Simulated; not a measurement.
# InSe: properties at the relaxed cell, part 2 of 2


DFT PBEsol, scalar-relativistic, plane waves, PAW. Steps at another level of theory say so in their titles or inputs.

### Step 4. Eigenvalues a small step from each edge (PBEsol with spin-orbit coupling)

Input file input.yaml:

```yaml
crystal:
  lattice:
    - [4.0083553013, 0.0, 0.0]
    - [-2.0041776507, 3.4713375183, 0.0]
    - [0.0, 0.0, 16.8662894687]
  atoms:
    - { symbol: In, position: [0.0, 0.0, 0.5823131418] }
    - { symbol: In, position: [0.0, 0.0, 0.4176868582] }
    - { symbol: In, position: [0.3333333333, 0.6666666667, 0.9176933171] }
    - { symbol: In, position: [0.3333333333, 0.6666666667, 0.0823066829] }
    - { symbol: Se, position: [0.6666666667, 0.3333333333, 0.8419436797] }
    - { symbol: Se, position: [0.6666666667, 0.3333333333, 0.1580563203] }
    - { symbol: Se, position: [0.3333333333, 0.6666666667, 0.6580510013] }
    - { symbol: Se, position: [0.3333333333, 0.6666666667, 0.3419489987] }
basis:
  ecutwfc: 420
kpoints:
  mp_grid: { grid: [12, 12, 2] }
hamiltonian:
  xc: pbesol
scf:
  occupations: { method: gaussian, width: 0.02 }
output:
  forces: false
  stress: false
  eigenvalues: true
  eigenstates:
    kpoints:
      - [0.0, 0.0, 0.0]
      - [0.012758991, -0.006379496, 0.0]
      - [-0.012758991, 0.006379496, 0.0]
      - [0.0, 0.011049611, 0.0]
      - [0.0, -0.011049611, 0.0]
      - [0.0, 0.0, 0.053687067]
      - [0.0, 0.0, -0.053687067]
      - [0.009021969, 0.00330227, 0.0]
      - [-0.009021969, -0.00330227, 0.0]
      - [0.009021969, -0.004510985, 0.037962489]
      - [-0.009021969, 0.004510985, -0.037962489]
      - [0.0, 0.007813255, 0.037962489]
      - [0.0, -0.007813255, -0.037962489]
      - [0.007366407, 0.002696292, 0.030996242]
      - [-0.007366407, -0.002696292, -0.030996242]
      - [0.0, 0.0, 0.0]
      - [0.012758991, -0.006379496, 0.0]
      - [-0.012758991, 0.006379496, 0.0]
      - [0.0, 0.011049611, 0.0]
      - [0.0, -0.011049611, 0.0]
      - [0.0, 0.0, 0.053687067]
      - [0.0, 0.0, -0.053687067]
      - [0.009021969, 0.00330227, 0.0]
      - [-0.009021969, -0.00330227, 0.0]
      - [0.009021969, -0.004510985, 0.037962489]
      - [-0.009021969, 0.004510985, -0.037962489]
      - [0.0, 0.007813255, 0.037962489]
      - [0.0, -0.007813255, -0.037962489]
      - [0.007366407, 0.002696292, 0.030996242]
      - [-0.007366407, -0.002696292, -0.030996242]
    e_range: [-1.844846, 1.844846]
magnetization:
  noncollinear: true
  spin_orbit: true
checkpoint:
  read: start.run
  write: ck
  compress: false
  write_wavefunctions: false
  write_every: 100000
```

Started as:

```bash
$ dft run input.yaml --threads 4 --pin off --max-ram 10240MiB --backend cpu --events-out ev --progress --plain --runs-dir out
```

What it wrote:

```text
Warning: checkpoint.read: basis.xc_grid differs: saved 2, current 1 (points along each axis for each point of the dense box; where the key is left out runs that use forces, runs that use the stress, dielectric runs by a finite field, finite-displacement phonons, runs of phonons.displacement_patterns under a GGA or a meta-GGA, phonons by method: dfpt, dielectric runs by the response, runs on support functions, runs on PAW files under a meta-GGA or a hybrid on one, runs at kind: all_electron or under a hybrid on a GGA, runs under a text's formulas of a gradient, and runs on PAW files that evaluate rPW86 or Becke's exchange or LYP's correlation can take a finer level, which can go by the root key accuracy; a number is taken as typed: the saved number, typed, holds this deck to the state's level, where the deck is accepted there); the SCF iterates at this deck's level from the saved density; a trajectory continued from that state goes on on another energy surface; basis.xc_grid: 2, typed and accepted, keeps it on the saved one
Warning: RAYON_NUM_THREADS=4 ignored (pool sized by the plan → 4); use --threads N
Engine: dft, x86_64-unknown-linux-gnu
Pseudopotentials: kind: paw_fr
Pseudopotential: In, paw_fr, valence charge 13, recommended cutoff 420 eV (normal), In.paw#standard-fr
Pseudopotential: Se, paw_fr, valence charge 16, recommended cutoff 420 eV (normal), Se.paw#standard-fr
Functional definition: PBEsol
  exchange = pbesol_x
  correlation = pbesol_c
non-collinear run that drives no moment, with spin-orbit: no starting moment large enough to seed its density (crystal.atoms[].spin), no starting occupations that ask for one, no magnetisation constraint and no magnetic field, so the semilocal B_xc is pinned to zero
Crystal: 8 atoms, lattice volume = 234.684 Å³
Basis set: ecut = 420 eV, 4629 PW (Γ)
Bands: 140, of which v1, the nominal top of the filled ones, is band 116 counted from 1 (115 counted from 0)
Symmetry: 12 space group operations + 12 with time reversal
Magnetic group: BNS 187.210 (UNI 1440), of the structure as read, at distance tolerance 6.2e-5 Å
k-points: 38 of 288 (time reversal used)
Projection manifold: j_resolved (fully-relativistic pseudo-atomic orbitals)
Non-local potential: In, projectors of the file, l = 0: 2, l = 1: 4, l = 2: 4, l = 3: 4
Non-local potential: Se, projectors of the file, l = 0: 2, l = 1: 4, l = 2: 6, l = 3: 2
PAW form: soft (Blöchl's): semilocal exchange-correlation on the pseudo side does not see the compensation charge
PAW frozen core: In, regenerated for the run's functional, and the local potential with it (the file was generated under x = pbe(κ = 0.804, μ = 0.2195149727645171), c = pbe(β = 0.06672455060314922))
PAW frozen core: Se, regenerated for the run's functional, and the local potential with it (the file was generated under x = pbe(κ = 0.804, μ = 0.2195149727645171), c = pbe(β = 0.06672455060314922))
PAW one-centre angular grid: In, 590 points (default); XC on 64 Gauss nodes
PAW one-centre angular grid: Se, 590 points (default); XC on 96 Gauss nodes
Initial density: read from a saved state, or passed on in memory by an earlier SCF of this step, an earlier step, the calling program or the single point that the run made first
Initial wavefunctions: pseudopotential atomic-orbital guess
Functional: x = pbesol(κ = 0.804, μ = 0.12345679012345678), c = pbesol(β = 0.046)
iter 1 solved again at ethr=3.34e-7 eV; its pass at ethr=3.10e-3 eV (dr2=3.87e-4 eV) is discarded
SCF iter   1: F=—  HF=-43810.464167 eV  |F-HF|=—  |Δ(HF+E_count)|=         —  Δρ=1.38e-6  dr2=6.98e-9  dr2_m=0.00e0 (ungated)  ethr=3.34e-7  |M|=0.00e0 ∫|m|=0.00e0 μB  |m|>n=0.0e0 m-floor=0.0e0 τ_xc=0.0e0  β_m=0.30  ⟨swp⟩=5.0  Hψ=37565  notcnv=0  defer=3
eigensolver tolerance schedule: the retry pair's looser diagonalisation over-reported the residual by 55522.23 of it (diagonalisation noise at an unbounded share of the residual, at the tolerance the schedule requests for it); recorded, not acted on — ethr = c·dr2/N_el stays at c = 1.0e-1
preconditioner: auto → Resta (q_TF=auto, 2.426 Å⁻¹)  ε∞=3.3  [insulator: Δε(μ)=0.345 eV  Ē_g=13.880 eV  σ=0.020 eV  W_gap=1.00  n_scr=66 (ndim 8)  ℏωp=21.1 eV  f_vac=0.078  D(μ)=0.00/eV (n_scr^D=0)  ε∞_Penn≈3.3]
spin=Noncollinear: Resta preconditioning applied to the charge; magnetization (m_x, m_y, m_z) channels mix plain (no charge-response kernel on spin).
SCF iter   2: F=—  HF=-43810.464197 eV  |F-HF|=—  |Δ(HF+E_count)|=   3.09e-5  Δρ=1.08e-6  dr2=4.10e-9  dr2_m=0.00e0 (ungated)  ethr=6.01e-12  |M|=0.00e0 ∫|m|=0.00e0 μB  |m|>n=0.0e0 m-floor=0.0e0 τ_xc=0.0e0  β_m=0.53  ⟨swp⟩=7.2  Hψ=21666  notcnv=0
SCF iter   3: F=-43810.464197 eV  HF=-43810.464197 eV  |F-HF|=1.30e-9  |Δ(HF+E_count)|=   4.24e-9  Δρ=5.43e-7  dr2=1.27e-9  dr2_m=0.00e0 (ungated)  ethr=3.54e-12  |M|=0.00e0 ∫|m|=0.00e0 μB  |m|>n=0.0e0 m-floor=0.0e0 τ_xc=0.0e0  ⟨swp⟩=1.0  Hψ=11892  notcnv=0
SCF 1 converged in 3 iterations: F = -43810.464197 eV  dr2 = 1.27e-9
NSCF: frozen V_eff on 30 k-points
SCF converged after 3 iterations
Magnetization: |M| = 0.0000 μB,  M = (+0.0000, +0.0000, +0.0000) μB
Absolute magnetization: 0.0000 μB (∫|m|)
  site 0: m = (+0.0000, +0.0000, +0.0000) μB, |m| = 0.0000 μB  (R = 1.09 Å)
  site 1: m = (+0.0000, +0.0000, +0.0000) μB, |m| = 0.0000 μB  (R = 1.09 Å)
  site 2: m = (+0.0000, +0.0000, +0.0000) μB, |m| = 0.0000 μB  (R = 1.09 Å)
  site 3: m = (+0.0000, +0.0000, +0.0000) μB, |m| = 0.0000 μB  (R = 1.09 Å)
  site 4: m = (+0.0000, +0.0000, +0.0000) μB, |m| = 0.0000 μB  (R = 1.09 Å)
  site 5: m = (+0.0000, +0.0000, +0.0000) μB, |m| = 0.0000 μB  (R = 1.09 Å)
  site 6: m = (+0.0000, +0.0000, +0.0000) μB, |m| = 0.0000 μB  (R = 1.09 Å)
  site 7: m = (+0.0000, +0.0000, +0.0000) μB, |m| = 0.0000 μB  (R = 1.09 Å)
Free energy (F): -43810.464197 eV
Harris-Foulkes:  -43810.464197 eV  (|F-HF|=1.30e-9)
Internal energy: -43810.464197 eV  (E = F + TS)
E sigma→0 (E₀):  -43810.464197 eV
Fermi energy:    7.281688 eV
--- Per-component energies (eV) ---
  E_band       = -1846.237982
  E_kinetic    = 1446.747526
  E_local      = -15854.153383  (includes V_loc(G=0)·N_el)
  E_nonlocal   = -895.693181
  E_hartree    = 7294.643706
  E_xc         = -1266.163134
  E_vxc        = -790.214768  (∫ρ·V_xc dr)
  E_paw        = -23818.153225  (= ΣΔE_a)
  E_vpaw       = -342.209889  (= ΣTr[D̂ρ^β])
  E_aug_tail   = -0.002315  (compensation charges beyond the density's cutoff)
  E_ewald      = -10722.695120
  E_core_change = 5.004928  (= ΣΔE_core)
  E_smearing   = -0.000000  (= −TS)
  E_closure    = 0.000000  (closes the sum)
  Σ components = -43810.464197   (vs F -43810.464197, Δ=0.00e0)
--- Band table (eV; the first three rows and the last of 38) ---
  k-point 0: bands = ["-40.9403", "-40.9403", "-40.9403", "-40.9403", "-40.9379", "-40.9379", "-40.9379", "-40.9379", "-40.9142", "-40.9142", "-40.9142", "-40.9142", "-40.9114", "-40.9114", "-40.9114", "-40.9114", "-40.0515", "-40.0515", "-40.0515", "-40.0515", "-40.0492", "-40.0492", "-40.0492", "-40.0492", "-40.0293", "-40.0293", "-40.0293", "-40.0293", "-40.0266", "-40.0266", "-40.0266", "-40.0266", "-40.0174", "-40.0174", "-40.0174", "-40.0174", "-40.0146", "-40.0146", "-40.0146", "-40.0146", "-7.9456", "-7.9456", "-7.9399", "-7.9399", "-7.8825", "-7.8825", "-7.8767", "-7.8767", "-7.8666", "-7.8666", "-7.8608", "-7.8608", "-7.8403", "-7.8403", "-7.8345", "-7.8345", "-7.0994", "-7.0994", "-7.0936", "-7.0936", "-7.0712", "-7.0712", "-7.0653", "-7.0653", "-7.0576", "-7.0576", "-7.0517", "-7.0517", "-6.9949", "-6.9949", "-6.9891", "-6.9891", "-6.9443", "-6.9443", "-6.9270", "-6.9270", "-6.8752", "-6.8752", "-6.8693", "-6.8693", "-6.4359", "-6.4359", "-6.2651", "-6.2651", "-6.1943", "-6.1943", "-6.0229", "-6.0229", "0.7184", "0.7184", "1.0495", "1.0495", "2.7746", "2.7746", "3.6513", "3.6513", "5.4271", "5.4271", "5.5879", "5.5879", "5.7401", "5.7401", "5.7842", "5.7842", "5.7914", "5.7914", "5.8796", "5.8796", "5.9530", "5.9530", "6.0393", "6.0393", "6.1195", "6.1195", "7.1093", "7.1093", "7.4541", "7.4541", "8.7279", "8.7279", "9.0859", "9.0859", "9.1582", "9.1582", "11.1150", "11.1150", "11.1958", "11.1958", "11.4889", "11.4889", "11.5707", "11.5707", "12.3401", "12.3401", "12.3902", "12.3902", "12.5050", "12.5050", "12.7131", "12.7131"]
  k-point 1: bands = ["-40.9403", "-40.9403", "-40.9403", "-40.9403", "-40.9379", "-40.9379", "-40.9379", "-40.9379", "-40.9142", "-40.9142", "-40.9142", "-40.9142", "-40.9114", "-40.9114", "-40.9114", "-40.9114", "-40.0515", "-40.0515", "-40.0515", "-40.0515", "-40.0492", "-40.0492", "-40.0492", "-40.0492", "-40.0293", "-40.0293", "-40.0293", "-40.0293", "-40.0266", "-40.0266", "-40.0266", "-40.0266", "-40.0174", "-40.0174", "-40.0174", "-40.0174", "-40.0146", "-40.0146", "-40.0146", "-40.0146", "-7.9456", "-7.9456", "-7.9399", "-7.9399", "-7.8825", "-7.8825", "-7.8767", "-7.8767", "-7.8666", "-7.8666", "-7.8608", "-7.8608", "-7.8403", "-7.8403", "-7.8345", "-7.8345", "-7.0994", "-7.0994", "-7.0937", "-7.0937", "-7.0712", "-7.0712", "-7.0653", "-7.0653", "-7.0576", "-7.0576", "-7.0517", "-7.0517", "-6.9949", "-6.9949", "-6.9891", "-6.9891", "-6.9384", "-6.9384", "-6.9336", "-6.9336", "-6.8752", "-6.8752", "-6.8693", "-6.8693", "-6.3770", "-6.3770", "-6.3761", "-6.3761", "-6.0830", "-6.0830", "-6.0815", "-6.0815", "0.8630", "0.8630", "0.8660", "0.8660", "3.1797", "3.1797", "3.1849", "3.1849", "5.5990", "5.5990", "5.6024", "5.6024", "5.7434", "5.7434", "5.7437", "5.7437", "5.9056", "5.9056", "5.9100", "5.9100", "6.0856", "6.0856", "6.0902", "6.0902", "6.2177", "6.2177", "6.2457", "6.2457", "8.2265", "8.2265", "8.2848", "8.2848", "9.1371", "9.1371", "9.1543", "9.1543", "11.1504", "11.1504", "11.1574", "11.1574", "11.5250", "11.5250", "11.5314", "11.5314", "12.4442", "12.4442", "12.4486", "12.4486", "12.5580", "12.5580", "12.6019", "12.6019"]
  k-point 2: bands = ["-40.9403", "-40.9403", "-40.9403", "-40.9403", "-40.9378", "-40.9378", "-40.9378", "-40.9378", "-40.9142", "-40.9142", "-40.9141", "-40.9141", "-40.9114", "-40.9114", "-40.9114", "-40.9114", "-40.0515", "-40.0515", "-40.0515", "-40.0515", "-40.0492", "-40.0492", "-40.0491", "-40.0491", "-40.0293", "-40.0293", "-40.0293", "-40.0293", "-40.0266", "-40.0266", "-40.0266", "-40.0266", "-40.0174", "-40.0174", "-40.0174", "-40.0174", "-40.0146", "-40.0146", "-40.0146", "-40.0146", "-7.9503", "-7.9503", "-7.9446", "-7.9446", "-7.8865", "-7.8865", "-7.8807", "-7.8807", "-7.8724", "-7.8724", "-7.8666", "-7.8666", "-7.8401", "-7.8401", "-7.8343", "-7.8343", "-7.1380", "-7.1380", "-7.1316", "-7.1316", "-7.0799", "-7.0799", "-7.0739", "-7.0739", "-7.0577", "-7.0577", "-7.0519", "-7.0519", "-6.9951", "-6.9951", "-6.9892", "-6.9892", "-6.9342", "-6.9342", "-6.9236", "-6.9236", "-6.8674", "-6.8674", "-6.8616", "-6.8616", "-6.3503", "-6.3503", "-6.1943", "-6.1943", "-6.1150", "-6.1150", "-5.9541", "-5.9541", "0.7685", "0.7685", "1.0743", "1.0743", "2.8075", "2.8075", "3.5388", "3.5388", "5.1216", "5.1216", "5.3034", "5.3034", "5.3577", "5.3577", "5.5288", "5.5288", "5.6813", "5.6813", "5.7566", "5.7566", "5.8259", "5.8259", "5.9157", "5.9157", "5.9879", "5.9879", "7.0500", "7.0500", "7.9961", "7.9961", "8.9316", "8.9316", "9.4823", "9.4823", "9.5165", "9.5165", "10.9008", "10.9008", "10.9353", "10.9353", "11.4286", "11.4286", "11.5126", "11.5126", "12.1105", "12.1105", "12.3086", "12.3086", "12.4846", "12.4846", "12.7404", "12.7404"]
  k-point 37: bands = ["-40.9402", "-40.9402", "-40.9401", "-40.9401", "-40.9377", "-40.9377", "-40.9377", "-40.9377", "-40.9141", "-40.9141", "-40.9141", "-40.9141", "-40.9113", "-40.9113", "-40.9113", "-40.9113", "-40.0513", "-40.0513", "-40.0513", "-40.0513", "-40.0490", "-40.0490", "-40.0490", "-40.0490", "-40.0293", "-40.0293", "-40.0293", "-40.0293", "-40.0266", "-40.0266", "-40.0266", "-40.0266", "-40.0174", "-40.0174", "-40.0173", "-40.0173", "-40.0145", "-40.0145", "-40.0145", "-40.0145", "-8.0490", "-8.0435", "-8.0303", "-8.0248", "-8.0059", "-8.0003", "-7.9958", "-7.9902", "-7.9188", "-7.9130", "-7.8469", "-7.8411", "-7.8378", "-7.8319", "-7.8296", "-7.8237", "-7.3689", "-7.3635", "-7.2123", "-7.2068", "-7.2020", "-7.1982", "-7.1963", "-7.1925", "-7.0746", "-7.0688", "-6.9925", "-6.9867", "-6.9861", "-6.9802", "-6.9760", "-6.9702", "-6.9458", "-6.9400", "-6.9230", "-6.9172", "-6.8049", "-6.7993", "-6.7927", "-6.7872", "-4.9613", "-4.9585", "-4.9353", "-4.9324", "-4.8822", "-4.8794", "-4.8712", "-4.8683", "0.7936", "0.8031", "0.8579", "0.8674", "1.5302", "1.5468", "1.6317", "1.6486", "3.0441", "3.0723", "3.1156", "3.1410", "3.3109", "3.3603", "3.4133", "3.4629", "4.4599", "4.5044", "4.5641", "4.6099", "4.6841", "4.6863", "4.9674", "5.0073", "5.1652", "5.2606", "5.4633", "5.5160", "8.6563", "8.6981", "8.8777", "8.8916", "9.3465", "9.4279", "9.5602", "9.6704", "10.1407", "10.2194", "10.4783", "10.5242", "11.1511", "11.2372", "11.6223", "11.6573", "12.6771", "12.7186", "12.8288", "12.8837", "13.5051", "13.5981", "13.6062", "13.6638"]
```

It took 93 s on 4 threads of Intel Xeon 6975P-C (Granite Rapids), shared host; peak memory 3.6 GiB.

The search puts the valence top at k = (0.000, 0.000, 0.000) and the conduction bottom at (0.000, 0.000, 0.000), 0.34 eV apart.

Effective masses from the curvature, by central differences over 0.02 1/Å, in electron masses along Cartesian directions (n/a: flat, of the wrong sign, or not an extremum):

| carrier | band | x | y | z | [110] | [101] | [011] | [111] |
| --- | --- | --- | --- | --- | --- | --- | --- | --- |
| hole | 116 spinor | 1.00 | 1.00 | 0.04 | 1.00 | 0.08 | 0.08 | 0.12 |
| hole | 115 spinor | 1.00 | 1.00 | 0.04 | 1.00 | 0.08 | 0.08 | 0.12 |
| electron | 117 spinor | 0.11 | 0.11 | 0.05 | 0.11 | 0.06 | 0.06 | 0.07 |
| electron | 118 spinor | 0.11 | 0.11 | 0.05 | 0.11 | 0.06 | 0.06 | 0.07 |

### Step 5. Comparison of the levels of theory

| level | gap (eV) | pressure (GPa) | CPU time | against the first |
| --- | --- | --- | --- | --- |
| PBEsol | 0.37 | 0.0 | 3.3 min | × 1 |
| PBEsol with spin-orbit coupling | 0.34 | 0.0 | 10 min | × 3.2 |

All at the geometry relaxed with the first. The spin-orbit run may use another mesh or path, so its gap and time are not quite like for like.

### Step 6. Results

What follows sums up all 2 parts.

```
                                                                       quantity                                         value
                                          gap (PBEsol with spin-orbit coupling)                   0.34 eV, direct on the path
                            gap over the zone (PBEsol with spin-orbit coupling)                               0.34 eV, direct
valence top, conduction bottom (fractional k) (PBEsol with spin-orbit coupling)  (0.000, 0.000, 0.000), (0.000, 0.000, 0.000)
                                  hole masses (PBEsol with spin-orbit coupling)  0.04 to 1.00 m0 along the directions sampled
                              electron masses (PBEsol with spin-orbit coupling)  0.05 to 0.11 m0 along the directions sampled
```

What this shows: The gap runs from 0.34 eV with PBEsol with spin-orbit coupling to 0.37 eV with PBEsol. Spin-orbit coupling moves it by -0.03 eV. PBEsol with spin-orbit coupling cost 3.2 times the CPU time of PBEsol on a shared host.
